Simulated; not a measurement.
# Zn³⁺ in [Ar] 3d9: an all-electron calculation

What are the levels of the zinc ion Zn3+, how large are its shells, and how does its energy divide?

The numbers are computed with a radial shooting solver on a logarithmic mesh, Libxc functionals (scalar-relativistic Kohn-Sham, HCTH/407, spin-polarised, spherical densities, point nucleus; open shells are filled with parallel spins first), except any that are marked as measured or tabulated.

### Step 1. The atom as given

* element: zinc (Z = 30)
* charge: +3
* electrons: 27
* configuration: [Ar] 3d9

Outer shells as boxes (Hund's rule):

Zn³⁺
```
[Ar] core
3d [↑↓][↑↓][↑↓][↑↓][↑ ]
```

### Step 2. The run

Input:

```text
Z 30
configuration [Ar] 3d9
relativity scalar-relativistic
functional hcth_407
spin polarised
nucleus point
c 137.035999084
```

Started as:

```console
$ python run_ks.py task.json out
```

The same process makes all the runs of this session.

**Question.** What will this run give?

**Answer**, as computed:

```
                        quantity                      value
                    total energy        -1794.66053 hartree
exchange-correlation share of it                     3.99 %
                            −T/E                     1.0158
          highest occupied level        3d down, -50.791 eV
    most extended occupied level  3d down, <r> = 0.817 bohr
 radius at density 0.001 e/bohr³                  2.60 bohr
    maxima of the radial density                          3
         ionisation energy, NIST            59.57 (exp.) eV
```

What this shows: The radial density shows 3 maxima for 3 occupied principal shells. −T/E is 1.016: with relativity the kinetic term as defined here no longer equals −E. The top level binds by 50.791 eV, 85 % of the NIST ionisation energy of 59.57 eV; the potential of a semilocal functional falls off too fast, so its top eigenvalue is too shallow. Open shells are spherical and high-spin; term and fine-structure splittings are not resolved.

**Sources of the measured values.**

From NIST: ionisation energy of Zn³⁺ 59.573 ± 0.019 eV.

Timing: the run behind this took 0.22 s of wall time on one thread of Arm Neoverse N1. The host was shared with other jobs, which can slow a run.
